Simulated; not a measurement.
# TiB2: response to strain

Aim: deform TiB2 (equal xx and yy strain of +3 %) and compute stress, forces and field gradients with LAPW, PAW and all-electron datasets made for the crystal.

Program: an electronic-structure code. Level of theory: DFT PBE, scalar-relativistic. These are calculated values, not measurements.

**1. The starting structure**

It takes space group P6/mmm (No. 191, hexagonal). The conventional cell has a = 3.029 Å, b = 3.029 Å, c = 3.228 Å, α = 90.00°, β = 90.00°, γ = 120.00°. Ti (site symmetry 6/mmm) is surrounded by 12 B at 2.38 Å. B (site symmetry -6m2) has 3 B at 1.75 Å and 6 Ti at 2.38 Å as nearest neighbours.

Coordinates:

```
CELL_PARAMETERS angstrom
3.02920 0.00000 0.00000
-1.51460 2.62336 0.00000
0.00000 0.00000 3.22840
ATOMIC_POSITIONS crystal
Ti 0.00000 0.00000 0.00000
B 0.33333 0.66667 0.50000
B 0.66667 0.33333 0.50000
```

Atoms are numbered in the order of the input: Ti1, B2, B3.

**2. After the deformation**

Space group P6/mmm before, P6/mmm after.

**3. All-electron LAPW**

input.yaml reads:

```yaml
crystal:
  lattice:
    - [3.1200741476, 0.0, 0.0]
    - [-1.5600370738, 2.7020634736, 0.0]
    - [0.0, 0.0, 3.2284]
  atoms:
    - { symbol: Ti, position: [0.0, 0.0, 0.0] }
    - { symbol: B, position: [0.3333333333, 0.6666666667, 0.5] }
    - { symbol: B, position: [0.6666666667, 0.3333333333, 0.5] }
kpoints:
  mp_grid: { grid: [15, 15, 13] }
  band_path:
    path:
      - [0.0, 0.0, 0.0]
      - [0.5, 0.0, 0.0]
      - [0.3333333333, 0.3333333333, 0.0]
      - [0.0, 0.0, 0.0]
      - [0.0, 0.0, 0.5]
      - [0.5, 0.0, 0.5]
      - [0.3333333333, 0.3333333333, 0.5]
      - [0.0, 0.0, 0.5]
      - [0.5, 0.0, 0.5]
    npoints: 5
scf:
  occupations: { method: fermi_dirac, width: 0.08 }
hamiltonian:
  xc: pbe
  pseudopotentials: { kind: all_electron, lapw: { basis_error: 0.001 } }
output:
  forces: true
  stress: true
  eigenvalues: true
```

Started as:

```bash
$ dft run input.yaml --threads 1 --pin off --max-ram 6144MiB --backend cpu --events-out ev --progress --plain --runs-dir out
```

Log, cut to the lines that bear on the results:

```text
LAPW: plane waves up to 8.767 Å⁻¹, error target 1.0e-3 eV per atom; small_component_spin mean_spin; B in spheres of 0.901 Å, 5 of its electrons in bands, Dirac shells []; Ti in spheres of 1.280 Å, 12 of its electrons in bands, Dirac shells []
[...]
Pseudopotentials: kind: all_electron
Pseudopotential: Ti, LAPW, valence charge 12, Koelling and Harmon's equation, gaussian nucleus
Pseudopotential: B, LAPW, valence charge 5, Koelling and Harmon's equation, gaussian nucleus
Functional definition: PBE
[...]
Crystal: 3 atoms, lattice volume = 27.217 Å³
Basis set: ecut = 292.8157176960926 eV, 327 PW (Γ), exchange–correlation at level 2
Bands: 15, of which v1, the nominal top of the filled ones, is band 11 counted from 1 (10 counted from 0)
Symmetry: 24 space group operations
Space group: P6/mmm (ITA 191), of the structure as read, at distance tolerance 3.0e-5 Å
k-points: 189 of 2925
[...]
SCF iter   1: F=—  HF=-24590.383447 eV  |F-HF|=—  |Δ(HF+E_count)|=         —  Δρ=8.80e-2  dr2=3.75e0  ethr=1.70e-2  ⟨swp⟩=2.0  Hψ=20554  notcnv=0
[...]
the basis was enlarged: its passes take 84.7 KiB over the memory plan, 1 of 1 planned eigensolver slots
[...]
SCF iter   7: F=-24588.823927 eV  HF=-24588.823927 eV  |F-HF|=1.32e-7  |Δ(HF+E_count)|=   6.78e-7  Δρ=1.62e-5  dr2=9.46e-8  ethr=5.14e-9  ⟨swp⟩=2.9  Hψ=8367  notcnv=0
[...]
NSCF: frozen V_eff on 41 k-points
SCF converged after 7 iterations
Free energy (F): -24588.823927 eV
[...]
E sigma→0 (E₀):  -24588.819485 eV
Entropy (-TS):   -0.008883 eV (-2.961 meV/atom)
Fermi energy:    14.669708 eV
[...]
--- Forces (eV/Å), atoms counted from 1 ---
  atom   1  Ti     0.00000000     0.00000000     0.00000000
  atom   2  B      0.00000000     0.00000000     0.00000000
  atom   3  B      0.00000000    -0.00000000     0.00000000
[...]
--- Stress (GPa, compression-positive) ---
      -18.389276      -0.000000       0.000000
        0.000000     -18.389276       0.000000
        0.000000       0.000000      -5.659781
  P = ⅓ Tr σ = -14.1461 GPa (-141.461 kbar)
--- Band table (eV; the first three rows and the last of 189) ---
  k-point 0: bands = ["-158.6592", "-158.6476", "-42.3625", "-18.6828", "-18.4541", "-18.4541", "1.5235", "12.0058", "12.0058", "12.6983", "12.7725", "16.4246", "16.4246", "18.2239", "18.2239"]
[...]
```

Run time: 8.5 s. Hardware: 1 thread of AMD EPYC 9B45 (Zen 5), shared host; peak memory 0.52 GiB.

This run gives: pressure -14.15 GPa; no gap.

**4. Frozen-core PAW**

input.yaml reads:

```yaml
crystal:
  lattice:
    - [3.1200741476, 0.0, 0.0]
    - [-1.5600370738, 2.7020634736, 0.0]
    - [0.0, 0.0, 3.2284]
  atoms:
    - { symbol: Ti, position: [0.0, 0.0, 0.0] }
    - { symbol: B, position: [0.3333333333, 0.6666666667, 0.5] }
    - { symbol: B, position: [0.6666666667, 0.3333333333, 0.5] }
kpoints:
  mp_grid: { grid: [15, 15, 13] }
scf:
  occupations: { method: fermi_dirac, width: 0.08 }
hamiltonian:
  xc: pbe
  pseudopotentials: { kind: paw }
output:
  forces: true
  stress: true
  eigenvalues: true
  efg: { contact_densities: true }
```

Started as:

```bash
$ dft run input.yaml --threads 1 --pin off --max-ram 6144MiB --backend cpu --events-out ev --progress --plain --runs-dir out
```

Log, cut to the lines that bear on the results:

```text
[...]
Pseudopotentials: kind: paw
Pseudopotential: Ti, paw, valence charge 12, recommended cutoff 420 eV (normal)
Pseudopotential: B, paw, valence charge 3, recommended cutoff 420 eV (normal)
Functional definition: PBE
[...]
Crystal: 3 atoms, lattice volume = 27.217 Å³
Basis set: ecut = 420 eV, 539 PW (Γ), exchange–correlation on 48×48×48 points (8 copies of the dense FFT grid, shifted against one another)
Bands: 13, of which v1, the nominal top of the filled ones, is band 9 counted from 1 (8 counted from 0)
Symmetry: 24 space group operations
Space group: P6/mmm (ITA 191), of the structure as read, at distance tolerance 3.0e-5 Å
k-points: 189 of 2925
[...]
SCF iter   1: F=—  HF=-2814.606845 eV  |F-HF|=—  |Δ(HF+E_count)|=         —  Δρ=3.12e-3  dr2=2.19e-3  ethr=1.77e-3  ⟨swp⟩=4.3  Hψ=11951  notcnv=0
[...]
--- Stress (GPa, compression-positive) ---
      -18.375503       0.000000       0.000000
        0.000000     -18.375503       0.000000
        0.000000       0.000000      -5.693880
  P = ⅓ Tr σ = -14.1483 GPa (-141.483 kbar)
--- PAW observables at the nuclei: V_zz in 10²¹ V/m², potentials from the cell's mean, atoms counted from 1 ---
  atom   1  Ti V_zz =    +1.505450   η = 0.0000   by run symmetry: allowed
            electrostatic potential = -2531.785230 V   contact ρ = 56782.350854 e/Å³
  atom   2  B  V_zz =    +0.183699   η = 0.0000   by run symmetry: allowed
            electrostatic potential = -330.180511 V   contact ρ = 486.094356 e/Å³
  atom   3  B  V_zz =    +0.183699   η = 0.0000   by run symmetry: allowed
            electrostatic potential = -330.180511 V   contact ρ = 486.094356 e/Å³
--- Band table (eV; the first three rows and the last of 189) ---
  k-point 0: bands = ["-42.7894", "-19.1096", "-18.8795", "-18.8795", "1.0918", "11.5766", "11.5766", "12.2692", "12.3433", "15.9948", "15.9948", "17.7945", "17.7945"]
[...]
```

It took 1.8 s on 1 thread of AMD EPYC 9B45 (Zen 5), shared host; peak memory 0.43 GiB.

Result: pressure -14.15 GPa; no gap; Vzz Ti1 1.51 (η = 0.00), B2 0.18 (η = 0.00) (10²¹ V/m²).

**5. All-electron PAW on datasets made for the crystal**

Edit input.yaml of step 4 so:

```diff
@@ -15,3 +15,3 @@
   xc: pbe
-  pseudopotentials: { kind: paw }
+  pseudopotentials: { kind: all_electron, datasets: crystal }
 output:
```

Started as:

```bash
$ dft run input.yaml --threads 1 --pin off --max-ram 6144MiB --backend cpu --events-out ev --progress --plain --runs-dir out
```

Log:

```text
hamiltonian.pseudopotentials.datasets: crystal makes datasets for this crystal and solves the spheres of its atoms anew in each pass: cutoff 340.0 eV, the density's 1360.0 eV; for an error of 0.50 meV an atom under PBE, 1.5 meV for the cell; an energy difference from a run of another recipe may be off by several times the error for the cell, under r2SCAN by more, where some 0.1 meV an atom stays at smaller errors; B in spheres of 0.900 Å, 3 of its electrons in bands; Ti in spheres of 1.376 Å, 4 of its electrons in bands, 8 on its site; only band paths and densities of states list, in semicore columns, the levels of the semicore shells that are solved separately: 3s of Ti, 3p of Ti
Engine: dft
Pseudopotentials: kind: all_electron
Pseudopotential: Ti, paw, valence charge 12, recommended cutoff 340 eV (normal), Koelling and Harmon's equation, gaussian nucleus
Pseudopotential: B, paw, valence charge 3, recommended cutoff 340 eV (normal), Koelling and Harmon's equation, gaussian nucleus
Functional definition: PBE
  parameter kappa = 0.804
  parameter beta = 0.06672455060314922
  exchange = pbe_x(kappa = kappa, mu = beta*pi^2/3)
  correlation = pbe_c(beta = beta)
Crystal: 3 atoms, lattice volume = 27.217 Å³
Basis set: ecut = 340 eV, 393 PW (Γ), exchange–correlation on 40×40×40 points (8 copies of the dense FFT grid, shifted against one another)
Bands: 9, of which v1, the nominal top of the filled ones, is band 5 counted from 1 (4 counted from 0)
Symmetry: 24 space group operations
Space group: P6/mmm (ITA 191), of the structure as read, at distance tolerance 3.0e-5 Å
k-points: 189 of 2925
Non-local potential: Ti, projectors of the file, l = 0: 1, l = 1: 1, l = 2: 2
Non-local potential: B, projectors of the file, l = 0: 1, l = 1: 1
PAW form: soft (Blöchl's): semilocal exchange-correlation on the pseudo side does not see the compensation charge
PAW one-centre angular grid: Ti, 590 points (default); XC on its mesh's 1951 points in the sphere
PAW one-centre angular grid: B, 110 points (default); XC on its mesh's 1941 points in the sphere
Initial density: superposition of atomic densities (neutral atoms: chi_scale 0, normalization atom)
Initial wavefunctions: pseudopotential atomic-orbital guess
Functional: x = pbe(κ = 0.804, μ = 0.2195149727645171), c = pbe(β = 0.06672455060314922)
iter 1 solved again at ethr=5.35e-2 eV; its pass at ethr=1.00e-1 eV (dr2=5.35e0 eV) is discarded
SCF iter   1: F=—  HF=-24590.169048 eV  |F-HF|=—  |Δ(HF+E_count)|=         —  Δρ=1.17e-1  dr2=6.09e0  ethr=5.35e-2  ⟨swp⟩=2.0  Hψ=10676  notcnv=0
preconditioner: auto → none  [metal: Δε(μ)=0.076 eV  Ē_g=9.335 eV  σ=0.080 eV  W_gap=0.23  n_scr=2 (ndim 8)  ℏωp=22.5 eV  f_vac=0.000  D(μ)=0.44/eV (n_scr^D=0)  sad-step TF]
iter 2 solved again at ethr=5.33e-3 eV; its pass at ethr=5.35e-2 eV (dr2=5.33e-1 eV) is discarded
SCF iter   2: F=—  HF=-24588.927085 eV  |F-HF|=—  |Δ(HF+E_count)|=    1.24e0  Δρ=3.33e-2  dr2=4.65e-1  ethr=5.33e-3  ⟨swp⟩=2.7  Hψ=7712  notcnv=0  defer=6
eigensolver tolerance schedule: the retry pair's looser diagonalisation over-reported the residual by 0.15 of it (diagonalisation noise at 0.17 of the residual, at the tolerance the schedule requests for it); recorded, not acted on — ethr = c·dr2/N_el stays at c = 1.0e-1
SCF iter   3: F=—  HF=-24588.844718 eV  |F-HF|=—  |Δ(HF+E_count)|=   8.24e-2  Δρ=1.01e-2  dr2=2.36e-2  ethr=4.65e-3  ⟨swp⟩=3.4  Hψ=4290  notcnv=0  defer=14
SCF iter   4: F=—  HF=-24588.830083 eV  |F-HF|=—  |Δ(HF+E_count)|=   1.46e-2  Δρ=7.90e-3  dr2=2.94e-2  ethr=2.36e-4  ⟨swp⟩=3.9  Hψ=6246  notcnv=0
SCF iter   5: F=—  HF=-24588.824453 eV  |F-HF|=—  |Δ(HF+E_count)|=   5.63e-3  Δρ=6.89e-4  dr2=6.65e-5  ethr=2.36e-4  ⟨swp⟩=3.1  Hψ=3853  notcnv=0  defer=3
SCF iter   6: F=—  HF=-24588.824673 eV  |F-HF|=—  |Δ(HF+E_count)|=   2.19e-4  Δρ=7.89e-4  dr2=2.49e-4  ethr=6.65e-7  ⟨swp⟩=4.0  Hψ=5597  notcnv=0  defer=1
SCF iter   7: F=—  HF=-24588.824645 eV  |F-HF|=—  |Δ(HF+E_count)|=   2.71e-5  Δρ=3.16e-4  dr2=3.67e-5  ethr=6.65e-7  ⟨swp⟩=3.0  Hψ=3361  notcnv=0  defer=1
SCF iter   8: F=—  HF=-24588.824642 eV  |F-HF|=—  |Δ(HF+E_count)|=   3.69e-6  Δρ=3.40e-5  dr2=3.57e-7  ethr=3.67e-7  ⟨swp⟩=3.1  Hψ=3030  notcnv=0
SCF iter   9: F=-24588.824642 eV  HF=-24588.824642 eV  |F-HF|=4.70e-8  |Δ(HF+E_count)|=   1.92e-7  Δρ=1.72e-5  dr2=7.80e-8  ethr=3.57e-9  ⟨swp⟩=3.5  Hψ=3807  notcnv=0
SCF 1 converged in 9 iterations: F = -24588.824647 eV  dr2 = 7.80e-8
  Residual-converged pass: ⟨swp⟩=4.2  Hψ=4460  notcnv=0  max |occ|·‖R‖ = 6.4e-6 eV (tolerance 6.5e-6 eV)  dr2=7.93e-8  dr2_onsite=2.82e-8  max |Δocc| = 1.2e-8
SCF converged after 9 iterations
Free energy (F): -24588.824647 eV
Harris-Foulkes:  -24588.824647 eV  (|F-HF|=4.70e-8)
Internal energy: -24588.815764 eV  (E = F + TS)
E sigma→0 (E₀):  -24588.820205 eV
Entropy (-TS):   -0.008883 eV (-2.961 meV/atom)
Past the cutoff: the bands carry plane waves up to 1.75 times it, of which those up to 1.5 times it add -0.000352 eV an atom, each by itself; the spheres take 0.000105 eV an atom off the energy for waves past 1.75 times it
By the cutoff:   a pressure is off by up to 0.007 GPa (1.2 times the spheres' own share and the shells' term, over an atom's volume, and 0.004 GPa: a bound that held against runs at twice the plane waves)
Past the cutoffs: a stress includes 0.0032 GPa for waves and charges beyond them, in addition to the slope of what the spheres take
In the spheres:  the bands' charges fall short by 5.1e-7 e at most (sound up to 1e-3), those of shells solved beside the bands by 2.2e-6 e (sound up to 5e-4)
Fermi energy:    14.669743 eV
--- Per-component energies (eV) ---
  The terms above E_closure are by the made datasets' own strengths, without shells solved beside the bands.
--- Forces (eV/Å), atoms counted from 1 ---
  atom   1  Ti     0.00000000     0.00000000     0.00000000
  atom   2  B      0.00000000     0.00000000     0.00000000
  atom   3  B     -0.00000000    -0.00000000     0.00000000
  max |Σ_I F_I| component: 3.70e-17 eV/Å
--- Stress (GPa, compression-positive) ---
      -18.394318       0.000000       0.000000
        0.000000     -18.394318       0.000000
        0.000000       0.000000      -5.656828
  P = ⅓ Tr σ = -14.1485 GPa (-141.485 kbar)
  It holds what live shells' own plane waves past their cutoff add
--- PAW observables at the nuclei: V_zz in 10²¹ V/m², potentials from the cell's mean, atoms counted from 1 ---
  atom   1  Ti V_zz =    +1.562488   η = 0.0000   by run symmetry: allowed
            electrostatic potential = -2531.676365 V   contact ρ = 56829.801834 e/Å³
  atom   2  B  V_zz =    +0.214468   η = 0.0000   by run symmetry: allowed
            electrostatic potential = -330.232969 V   contact ρ = 486.116644 e/Å³
  atom   3  B  V_zz =    +0.214468   η = 0.0000   by run symmetry: allowed
            electrostatic potential = -330.232969 V   contact ρ = 486.116644 e/Å³
--- Band table (eV; the first three rows and the last of 189) ---
  k-point 0: bands = ["1.5234", "12.0056", "12.0056", "12.6982", "12.7727", "16.4248", "16.4248", "18.2237", "18.2237"]
  k-point 1: bands = ["1.6002", "11.7635", "12.0677", "12.0677", "13.6099", "16.2111", "16.2111", "18.0893", "18.0893"]
  k-point 2: bands = ["1.8242", "10.7289", "12.2526", "12.2526", "14.3854", "15.7391", "15.7391", "17.7096", "17.7096"]
  k-point 188: bands = ["6.3327", "6.3327", "9.1830", "11.5702", "11.5702", "17.0726", "18.4919", "18.4919", "18.9044"]
  guard bands above this table: 0 of the run's 9 bands, where the rule asks 2: the bands that hold charge and the lowest empty level above them stay in the table. A level can be missing at the table's top as with no guard band: raise scf.n_extra_bands
```

Run time: 6.3 s. Hardware: 1 thread of AMD EPYC 9B45 (Zen 5), shared host; peak memory 0.6 GiB.

In short: pressure -14.15 GPa; no gap; Vzz Ti1 1.56 (η = 0.00), B2 0.21 (η = 0.00) (10²¹ V/m²).

**6. Stress and forces compared**

Stress (GPa, compression positive):

| method | xx | yy | zz | yz | xz | xy |
| --- | --- | --- | --- | --- | --- | --- |
| LAPW | -18.39 | -18.39 | -5.66 | 0.00 | 0.00 | 0.00 |
| PAW | -18.38 | -18.38 | -5.69 | 0.00 | 0.00 | 0.00 |
| crystal datasets | -18.39 | -18.39 | -5.66 | 0.00 | 0.00 | 0.00 |

```
          method  pressure (GPa)  Vzz Ti1 (10²¹ V/m²)  Vzz B2 (10²¹ V/m²)  SCF cycles, all passes
            LAPW          -14.15                    –                   –                       7
             PAW          -14.15                 1.51                0.18                       6
crystal datasets          -14.15                 1.56                0.21                       9
```

**7. Outcome**

```
                                 quantity                                                 value
                                 pressure  LAPW -14.15, PAW -14.15, crystal datasets -14.15 GPa
largest shear or deviatoric stress (LAPW)                                              8.49 GPa
```

In words: The largest part of the stress beyond the pressure is 8.49 GPa in size, in the zz component; the atoms are carried along and not relaxed. No run of the undeformed cell stands beside it, so the pressure holds what the given cell had before the change. PAW: stress within 0.03 GPa of LAPW. Crystal datasets: stress within 0.01 GPa of LAPW.
